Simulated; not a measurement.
**AgPdO2: energies, forces and stress near the listed structure**

A set of self-consistent runs on AgPdO2 under moves of single atoms, further strains and shifts, swapped elements, distortions that keep the symmetry, to map its energy surface near the listed cell.

Method: DFT PBEsol, scalar-relativistic, plane waves, PAW.

## 1. The starting structure

Symmetry: Pmmm, No. 47, orthorhombic system. The conventional cell has a = 3.005 Å, b = 3.347 Å, c = 5.423 Å, α = 90.00°, β = 90.00°, γ = 90.00°. Ag (site symmetry mmm) has 4 O at 2.17 Å as nearest neighbours. Around Pd (site symmetry mmm) lie 4 O at 2.01 Å. O (site symmetry mm2) has 2 Pd at 2.01 Å and 2 Ag at 2.17 Å as nearest neighbours.

Structure file:

```
Ag Pd O
1.0
     3.00451    0.00000    0.00000
     0.00000    3.34717    0.00000
     0.00000    0.00000    5.42314
Ag Pd O
1 1 2
Direct
  0.50000 0.50000 0.50000
  0.00000 0.00000 0.00000
  0.50000 0.00000 0.24604
  0.50000 0.00000 0.75396
```

The structure comes from the Materials Project (structure only).

## 2. One element swapped, cell strained: O → S, first probe

What differs from the listed cell: S takes all sites of O, and lengths are scaled by 1.112 as a first guess of the size; strain xx, yy, zz, yz, xz, xy = +3.5, +5.0, +3.5, +0.0, +0.0, +0.0 %; atoms moved by 0.06 Å root mean square, at most 0.08 Å.

Contents of input.yaml:

```yaml
crystal:
  lattice:
    - [3.4600399865, 0.0, 0.0]
    - [0.0, 3.9108449628, 0.0]
    - [0.0, 0.0, 6.2464586308]
  atoms:
    - { symbol: Ag, position: [0.5, 0.5, 0.5] }
    - { symbol: Pd, position: [0.0, 0.0, 0.0] }
    - { symbol: S, position: [0.5, 0.0, 0.2616889647] }
    - { symbol: S, position: [0.5, 0.0, 0.7383110353] }
basis:
  ecutwfc: 420
kpoints:
  mp_grid: { grid: [6, 6, 4] }
hamiltonian:
  xc: pbesol
scf:
  occupations: { method: gaussian, width: 0.1 }
output:
  forces: true
  stress: true
  eigenvalues: true
```

Log, cut to the lines that bear on the results:

```text
Warning: RAYON_NUM_THREADS=1 ignored (pool sized by the plan → 1); use --threads N
[...]
Pseudopotentials: kind: paw
Pseudopotential: Ag, paw, valence charge 19, recommended cutoff 420 eV (normal), Ag.paw
Pseudopotential: Pd, paw, valence charge 18, recommended cutoff 420 eV (normal), Pd.paw
Pseudopotential: S, paw, valence charge 6, recommended cutoff 420 eV (normal), S.paw
Functional definition: PBEsol
[...]
Crystal: 4 atoms, lattice volume = 84.525 Å³
Basis set: ecut = 420 eV, 1663 PW (Γ), exchange–correlation on 48×54×90 points (8 copies of the dense FFT grid, shifted against one another)
Bands: 30, of which v1, the nominal top of the filled ones, is band 25 counted from 1 (24 counted from 0)
Symmetry: 8 space group operations
Space group: Pmmm (ITA 47), of the structure as read, at distance tolerance 4.4e-5 Å
k-points: 48 of 144
[...]
SCF iter   1: F=—  HF=-16199.264478 eV  |F-HF|=—  |Δ(HF+E_count)|=         —  Δρ=7.08e-3  dr2=4.15e-2  ethr=1.77e-3  ⟨swp⟩=5.5  Hψ=6002  notcnv=0
[...]
SCF iter   7: F=-16199.254145 eV  HF=-16199.254145 eV  |F-HF|=2.29e-8  |Δ(HF+E_count)|=   6.82e-8  Δρ=5.61e-6  dr2=2.90e-8  ethr=2.04e-10  ⟨swp⟩=8.1  Hψ=5984  notcnv=0
[...]
SCF converged after 7 iterations
Free energy (F): -16199.254145 eV
[...]
E sigma→0 (E₀):  -16199.249311 eV
Entropy (-TS):   -0.009667 eV (-2.417 meV/atom)
Fermi energy:    9.093761 eV
[...]
--- Forces (eV/Å), atoms counted from 1 ---
  atom   1  Ag     0.00000000     0.00000000     0.00000000
  atom   2  Pd    -0.00000000     0.00000000     0.00000000
  atom   3  S      0.00000000     0.00000000    -1.33637070
  atom   4  S      0.00000000     0.00000000     1.33637070
[...]
--- Stress (GPa, compression-positive) ---
       -4.962708       0.000000       0.000000
        0.000000      -2.768786       0.000000
        0.000000       0.000000      -4.342666
  P = ⅓ Tr σ = -4.0247 GPa (-40.247 kbar)
--- Band table (eV; the first three rows and the last of 48) ---
[...]
```

Wall time 4.8 s (1 thread of an x86-64 CPU, shared host); peak memory 0.47 GiB.

## 3. Substitution of an element, cell strained: O → S

input.yaml: that of step 2 with these lines changed.

```diff
@@ -13,3 +13,3 @@
 kpoints:
-  mp_grid: { grid: [6, 6, 4] }
+  mp_grid: { grid: [12, 12, 8] }
 hamiltonian:
```

Log, cut to the lines that bear on the results:

```text
Warning: RAYON_NUM_THREADS=1 ignored (pool sized by the plan → 1); use --threads N
[...]
Pseudopotentials: kind: paw
Pseudopotential: Ag, paw, valence charge 19, recommended cutoff 420 eV (normal), Ag.paw
Pseudopotential: Pd, paw, valence charge 18, recommended cutoff 420 eV (normal), Pd.paw
Pseudopotential: S, paw, valence charge 6, recommended cutoff 420 eV (normal), S.paw
Functional definition: PBEsol
[...]
Crystal: 4 atoms, lattice volume = 84.525 Å³
Basis set: ecut = 420 eV, 1663 PW (Γ), exchange–correlation on 48×54×90 points (8 copies of the dense FFT grid, shifted against one another)
Bands: 30, of which v1, the nominal top of the filled ones, is band 25 counted from 1 (24 counted from 0)
Symmetry: 8 space group operations
Space group: Pmmm (ITA 47), of the structure as read, at distance tolerance 4.4e-5 Å
k-points: 245 of 1152
[...]
SCF iter   1: F=—  HF=-16199.282805 eV  |F-HF|=—  |Δ(HF+E_count)|=         —  Δρ=6.62e-3  dr2=3.84e-2  ethr=1.77e-3  ⟨swp⟩=5.5  Hψ=30809  notcnv=0
[...]
SCF iter   6: F=-16199.272838 eV  HF=-16199.272838 eV  |F-HF|=2.89e-8  |Δ(HF+E_count)|=   7.27e-7  Δρ=1.30e-5  dr2=8.88e-8  ethr=2.04e-10  ⟨swp⟩=7.2  Hψ=36428  notcnv=0
[...]
SCF converged after 6 iterations
Free energy (F): -16199.272838 eV
[...]
E sigma→0 (E₀):  -16199.269605 eV
Entropy (-TS):   -0.006465 eV (-1.616 meV/atom)
Fermi energy:    9.035516 eV
[...]
--- Forces (eV/Å), atoms counted from 1 ---
  atom   1  Ag     0.00000000     0.00000000     0.00000000
  atom   2  Pd    -0.00000000     0.00000000     0.00000000
  atom   3  S      0.00000000     0.00000000    -1.28903208
  atom   4  S      0.00000000     0.00000000     1.28903208
[...]
--- Stress (GPa, compression-positive) ---
       -4.869502       0.000000       0.000000
        0.000000      -2.838674       0.000000
        0.000000       0.000000      -4.504605
  P = ⅓ Tr σ = -4.0709 GPa (-40.709 kbar)
--- Band table (eV; the first three rows and the last of 245) ---
[...]
```

It took 17 s on 1 thread of an x86-64 CPU, shared host; peak memory 0.73 GiB.

## 4. A single atom displaced

What differs from the listed cell: atom 4 (O) moved by 0.15 Å.

Contents of input.yaml:

```yaml
crystal:
  lattice:
    - [3.00450974, 0.0, 0.0]
    - [0.0, 3.34717092, 0.0]
    - [0.0, 0.0, 5.42314049]
  atoms:
    - { symbol: Ag, position: [0.5, 0.5, 0.5] }
    - { symbol: Pd, position: [0.0, 0.0, 0.0] }
    - { symbol: O, position: [0.5, 0.0, 0.24604253] }
    - { symbol: O, position: [0.5, 0.0, 0.7816167203] }
basis:
  ecutwfc: 420
kpoints:
  mp_grid: { grid: [12, 12, 8] }
hamiltonian:
  xc: pbesol
scf:
  occupations: { method: gaussian, width: 0.1 }
output:
  forces: true
  stress: true
  eigenvalues: true
```

Log, cut to the lines that bear on the results:

```text
Warning: RAYON_NUM_THREADS=1 ignored (pool sized by the plan → 1); use --threads N
[...]
Pseudopotentials: kind: paw
Pseudopotential: Ag, paw, valence charge 19, recommended cutoff 420 eV (normal), Ag.paw
Pseudopotential: Pd, paw, valence charge 18, recommended cutoff 420 eV (normal), Pd.paw
Pseudopotential: O, paw, valence charge 6, recommended cutoff 420 eV (normal), O.paw
Functional definition: PBEsol
[...]
Crystal: 4 atoms, lattice volume = 54.538 Å³
Basis set: ecut = 420 eV, 1079 PW (Γ), exchange–correlation on 48×48×80 points (8 copies of the dense FFT grid, shifted against one another)
Bands: 30, of which v1, the nominal top of the filled ones, is band 25 counted from 1 (24 counted from 0)
Symmetry: 4 space group operations
Space group: Pmm2 (ITA 25), of the structure as read, at distance tolerance 3.8e-5 Å
k-points: 245 of 1152 (time reversal used)
[...]
SCF iter   1: F=—  HF=-15546.649133 eV  |F-HF|=—  |Δ(HF+E_count)|=         —  Δρ=1.54e-2  dr2=1.05e-1  ethr=1.77e-3  ⟨swp⟩=5.3  Hψ=29176  notcnv=0
[...]
SCF iter   8: F=-15546.619485 eV  HF=-15546.619485 eV  |F-HF|=3.23e-8  |Δ(HF+E_count)|=   1.72e-8  Δρ=9.13e-6  dr2=4.13e-8  ethr=2.04e-10  ⟨swp⟩=8.1  Hψ=27568  notcnv=0
[...]
SCF converged after 8 iterations
Free energy (F): -15546.619485 eV
[...]
E sigma→0 (E₀):  -15546.614847 eV
Entropy (-TS):   -0.009277 eV (-2.319 meV/atom)
Fermi energy:    11.842329 eV
[...]
--- Forces (eV/Å), atoms counted from 1 ---
  atom   1  Ag     0.00000000     0.00000000     0.36761879
  atom   2  Pd     0.00000000     0.00000000     2.07253899
  atom   3  O      0.00000000     0.00000000     0.00481111
  atom   4  O      0.00000000     0.00000000    -2.44494983
[...]
--- Stress (GPa, compression-positive) ---
        4.458223       0.000000       0.000000
        0.000000      -3.296390       0.000000
        0.000000       0.000000       2.449442
  P = ⅓ Tr σ = 1.2038 GPa (12.038 kbar)
--- Band table (eV; the first three rows and the last of 245) ---
[...]
```

Wall time 20 s (1 thread of an x86-64 CPU, shared host); peak memory 0.6 GiB.

## 5. A change within a subgroup

Against the listed cell: strain xx, yy, zz, yz, xz, xy = +2.7, +8.8, +2.9, +0.0, -0.7, +0.0 %; atoms moved by 0.10 Å root mean square, at most 0.14 Å.

Contents of input.yaml:

```yaml
crystal:
  lattice:
    - [3.0845799246, 0.0, -0.0200100349]
    - [0.0, 3.6403830926, 0.0]
    - [-0.0361181157, 0.0, 5.5779169196]
  atoms:
    - { symbol: Ag, position: [0.5, 0.5, 0.5] }
    - { symbol: Pd, position: [0.0, 0.0, 0.0] }
    - { symbol: O, position: [0.5460987125, 0.0, 0.2407731111] }
    - { symbol: O, position: [0.4539012875, 0.0, 0.7592268889] }
basis:
  ecutwfc: 420
kpoints:
  mp_grid: { grid: [14, 12, 8] }
hamiltonian:
  xc: pbesol
scf:
  occupations: { method: gaussian, width: 0.1 }
output:
  forces: true
  stress: true
  eigenvalues: true
```

Log, cut to the lines that bear on the results:

```text
Warning: RAYON_NUM_THREADS=1 ignored (pool sized by the plan → 1); use --threads N
[...]
Pseudopotentials: kind: paw
Pseudopotential: Ag, paw, valence charge 19, recommended cutoff 420 eV (normal), Ag.paw
Pseudopotential: Pd, paw, valence charge 18, recommended cutoff 420 eV (normal), Pd.paw
Pseudopotential: O, paw, valence charge 6, recommended cutoff 420 eV (normal), O.paw
Functional definition: PBEsol
[...]
Crystal: 4 atoms, lattice volume = 62.632 Å³
Basis set: ecut = 420 eV, 1201 PW (Γ), exchange–correlation on 48×50×80 points (8 copies of the dense FFT grid, shifted against one another)
Bands: 30, of which v1, the nominal top of the filled ones, is band 25 counted from 1 (24 counted from 0)
Symmetry: 4 space group operations
Space group: P2/m (ITA 10), of the structure as read, at distance tolerance 4.0e-5 Å
k-points: 406 of 1344
[...]
SCF iter   1: F=—  HF=-15546.233893 eV  |F-HF|=—  |Δ(HF+E_count)|=         —  Δρ=1.54e-2  dr2=1.15e-1  ethr=1.77e-3  ⟨swp⟩=5.4  Hψ=48116  notcnv=0
[...]
SCF iter   7: F=-15546.203958 eV  HF=-15546.203958 eV  |F-HF|=7.39e-8  |Δ(HF+E_count)|=   1.01e-7  Δρ=1.31e-5  dr2=9.91e-8  ethr=2.04e-10  ⟨swp⟩=8.1  Hψ=52226  notcnv=0
[...]
SCF converged after 7 iterations
Free energy (F): -15546.203958 eV
[...]
E sigma→0 (E₀):  -15546.198670 eV
Entropy (-TS):   -0.010574 eV (-2.644 meV/atom)
Fermi energy:    9.191128 eV
[...]
--- Forces (eV/Å), atoms counted from 1 ---
  atom   1  Ag     0.00000000     0.00000000     0.00000000
  atom   2  Pd     0.00000000     0.00000000     0.00000000
  atom   3  O     -0.97510157     0.00000000     0.07002434
  atom   4  O      0.97510157    -0.00000000    -0.07002434
[...]
--- Stress (GPa, compression-positive) ---
      -11.097741       0.000000      -5.280994
        0.000000     -13.120824       0.000000
       -5.280996       0.000000     -13.374606
  P = ⅓ Tr σ = -12.5311 GPa (-125.311 kbar)
--- Band table (eV; the first three rows and the last of 406) ---
[...]
```

It took 20 s on 1 thread of an x86-64 CPU, shared host; peak memory 0.8 GiB.

## 6. Substitution of an element, cell strained: O → S, first probe

What differs from the listed cell: S takes all sites of O, and lengths are scaled by 1.112 as a first guess of the size; strain xx, yy, zz, yz, xz, xy = +0.9, +6.1, -0.6, +0.0, +0.0, +0.0 %; atoms moved by 0.25 Å root mean square, at most 0.35 Å.

Contents of input.yaml:

```yaml
crystal:
  lattice:
    - [3.3718643858, 0.0, 0.0]
    - [0.0, 3.952215577, 0.0]
    - [0.0, 0.0, 5.9966823377]
  atoms:
    - { symbol: Ag, position: [0.5, 0.5, 0.5] }
    - { symbol: Pd, position: [0.0, 0.0, 0.0] }
    - { symbol: S, position: [0.5, 0.0, 0.1808490519] }
    - { symbol: S, position: [0.5, 0.0, 0.8191509481] }
basis:
  ecutwfc: 420
kpoints:
  mp_grid: { grid: [6, 4, 4] }
hamiltonian:
  xc: pbesol
scf:
  occupations: { method: gaussian, width: 0.1 }
output:
  forces: true
  stress: true
  eigenvalues: true
```

Log, cut to the lines that bear on the results:

```text
[...]
SCF converged after 7 iterations
Free energy (F): -16195.138399 eV
[...]
E sigma→0 (E₀):  -16195.136152 eV
Entropy (-TS):   -0.004494 eV (-1.123 meV/atom)
Fermi energy:    10.197091 eV
[...]
--- Forces (eV/Å), atoms counted from 1 ---
  atom   1  Ag    -0.00000000     0.00000000     0.00000000
  atom   2  Pd     0.00000000     0.00000000     0.00000000
  atom   3  S      0.00000000     0.00000000    10.28319593
  atom   4  S      0.00000000    -0.00000000   -10.28319593
[...]
--- Stress (GPa, compression-positive) ---
       75.172641       0.000000      -0.000000
        0.000000      -5.937775       0.000000
       -0.000000       0.000000      34.400717
  P = ⅓ Tr σ = 34.5452 GPa (345.452 kbar)
--- Band table (eV; the first three rows and the last of 36) ---
[...]
```

Wall time 3.3 s (1 thread of an x86-64 CPU, shared host); peak memory 0.43 GiB.

## 7. One element swapped, cell strained: O → S

input.yaml: that of step 6 with these lines changed.

```diff
@@ -13,3 +13,3 @@
 kpoints:
-  mp_grid: { grid: [6, 4, 4] }
+  mp_grid: { grid: [12, 10, 8] }
 hamiltonian:
```

Log, cut to the lines that bear on the results:

```text
Warning: RAYON_NUM_THREADS=1 ignored (pool sized by the plan → 1); use --threads N
[...]
Pseudopotentials: kind: paw
Pseudopotential: Ag, paw, valence charge 19, recommended cutoff 420 eV (normal), Ag.paw
Pseudopotential: Pd, paw, valence charge 18, recommended cutoff 420 eV (normal), Pd.paw
Pseudopotential: S, paw, valence charge 6, recommended cutoff 420 eV (normal), S.paw
Functional definition: PBEsol
[...]
Crystal: 4 atoms, lattice volume = 79.914 Å³
Basis set: ecut = 420 eV, 1563 PW (Γ), exchange–correlation on 48×54×90 points (8 copies of the dense FFT grid, shifted against one another)
Bands: 30, of which v1, the nominal top of the filled ones, is band 25 counted from 1 (24 counted from 0)
Symmetry: 8 space group operations
Space group: Pmmm (ITA 47), of the structure as read, at distance tolerance 4.3e-5 Å
k-points: 210 of 960
[...]
SCF iter   1: F=—  HF=-16195.113757 eV  |F-HF|=—  |Δ(HF+E_count)|=         —  Δρ=9.17e-3  dr2=5.24e-2  ethr=1.77e-3  ⟨swp⟩=6.0  Hψ=28358  notcnv=0
[...]
SCF iter   7: F=-16195.097038 eV  HF=-16195.097038 eV  |F-HF|=8.84e-9  |Δ(HF+E_count)|=   1.23e-8  Δρ=4.37e-6  dr2=1.29e-8  ethr=2.04e-10  ⟨swp⟩=9.3  Hψ=27012  notcnv=0
[...]
SCF converged after 7 iterations
Free energy (F): -16195.097038 eV
[...]
E sigma→0 (E₀):  -16195.093359 eV
Entropy (-TS):   -0.007357 eV (-1.839 meV/atom)
Fermi energy:    10.161867 eV
[...]
--- Forces (eV/Å), atoms counted from 1 ---
  atom   1  Ag    -0.00000000    -0.00000000     0.00000000
  atom   2  Pd     0.00000000     0.00000000     0.00000000
  atom   3  S      0.00000000     0.00000000    10.42332481
  atom   4  S      0.00000000    -0.00000000   -10.42332481
[...]
--- Stress (GPa, compression-positive) ---
       74.859828       0.000000      -0.000000
        0.000000      -5.995715       0.000000
       -0.000000       0.000000      34.777582
  P = ⅓ Tr σ = 34.5472 GPa (345.472 kbar)
--- Band table (eV; the first three rows and the last of 210) ---
[...]
```

Wall time 16 s (1 thread of an x86-64 CPU, shared host); peak memory 0.67 GiB.

## 8. A change within the space group

The change: strain xx, yy, zz, yz, xz, xy = -3.3, -0.5, -0.2, +0.0, +0.0, +0.0 %; atoms moved by 0.15 Å root mean square, at most 0.21 Å.

Contents of input.yaml:

```yaml
crystal:
  lattice:
    - [2.9039187539, 0.0, 0.0]
    - [0.0, 3.331974764, 0.0]
    - [0.0, 0.0, 5.41001649]
  atoms:
    - { symbol: Ag, position: [0.5, 0.5, 0.5] }
    - { symbol: Pd, position: [0.0, 0.0, 0.0] }
    - { symbol: O, position: [0.5, 0.0, 0.2851586168] }
    - { symbol: O, position: [0.5, 0.0, 0.7148413832] }
basis:
  ecutwfc: 420
kpoints:
  mp_grid: { grid: [14, 12, 8] }
hamiltonian:
  xc: pbesol
scf:
  occupations: { method: gaussian, width: 0.1 }
output:
  forces: true
  stress: true
  eigenvalues: true
```

Log, cut to the lines that bear on the results:

```text
Warning: RAYON_NUM_THREADS=1 ignored (pool sized by the plan → 1); use --threads N
[...]
Pseudopotentials: kind: paw
Pseudopotential: Ag, paw, valence charge 19, recommended cutoff 420 eV (normal), Ag.paw
Pseudopotential: Pd, paw, valence charge 18, recommended cutoff 420 eV (normal), Pd.paw
Pseudopotential: O, paw, valence charge 6, recommended cutoff 420 eV (normal), O.paw
Functional definition: PBEsol
[...]
Crystal: 4 atoms, lattice volume = 52.346 Å³
Basis set: ecut = 420 eV, 1033 PW (Γ), exchange–correlation on 40×48×80 points (8 copies of the dense FFT grid, shifted against one another)
Bands: 30, of which v1, the nominal top of the filled ones, is band 25 counted from 1 (24 counted from 0)
Symmetry: 8 space group operations
Space group: Pmmm (ITA 47), of the structure as read, at distance tolerance 3.7e-5 Å
k-points: 280 of 1344
[...]
SCF iter   1: F=—  HF=-15546.181816 eV  |F-HF|=—  |Δ(HF+E_count)|=         —  Δρ=1.65e-2  dr2=1.18e-1  ethr=1.77e-3  ⟨swp⟩=5.5  Hψ=32120  notcnv=0
[...]
SCF iter   7: F=-15546.148857 eV  HF=-15546.148857 eV  |F-HF|=5.37e-9  |Δ(HF+E_count)|=   4.14e-8  Δρ=5.27e-6  dr2=8.83e-9  ethr=2.04e-10  ⟨swp⟩=8.1  Hψ=31467  notcnv=0
[...]
SCF converged after 7 iterations
Free energy (F): -15546.148857 eV
[...]
E sigma→0 (E₀):  -15546.145567 eV
Entropy (-TS):   -0.006579 eV (-1.645 meV/atom)
Fermi energy:    12.718303 eV
[...]
--- Forces (eV/Å), atoms counted from 1 ---
  atom   1  Ag    -0.00000000     0.00000000     0.00000000
  atom   2  Pd    -0.00000000     0.00000000     0.00000000
  atom   3  O      0.00000000     0.00000000    -3.26656894
  atom   4  O      0.00000000     0.00000000     3.26656894
[...]
--- Stress (GPa, compression-positive) ---
       -4.793125       0.000000       0.000000
        0.000000      11.009314       0.000000
        0.000000       0.000000      -1.678674
  P = ⅓ Tr σ = 1.5125 GPa (15.125 kbar)
--- Band table (eV; the first three rows and the last of 280) ---
[...]
```

Run time: 12 s. Hardware: 1 thread of an x86-64 CPU, shared host; peak memory 0.63 GiB.

## 9. Summary of results

| step | case | energy (meV/atom) | pressure (GPa) | largest force (eV/Å) | gap on the mesh (eV) |
| --- | --- | --- | --- | --- | --- |
| 3 | substitution of an element, cell strained: O → S | n/a | -4.1 | 1.29 | 0.00 |
| 4 | a single atom displaced | +0.0 | 1.2 | 2.44 | 0.00 |
| 5 | a change within a subgroup | +104.0* | -12.5 | 0.98 | 0.00 |
| 7 | one element swapped, cell strained: O → S | n/a | 34.5 | 10.42 | 0.00 |
| 8 | a change within the space group | +117.3* | 1.5 | 3.27 | 0.00 |

Energies are counted from step 4, with the smearing taken to zero; a star marks another k mesh, which can shift energies by itself, so starred rows don't rank against the others. Other atoms or functionals have another zero of energy (n/a). A gap of 0.00 means none on the mesh at this level.

**Reading.** Among the distorted cells of the listed formula and level the largest force, 3.27 eV/Å, comes in step 8, shared by 2 atoms. The distorted cells of the listed formula and level show no gap on the mesh. Spin polarisation is off in the runs that give these values; a magnetic solution could lie lower.
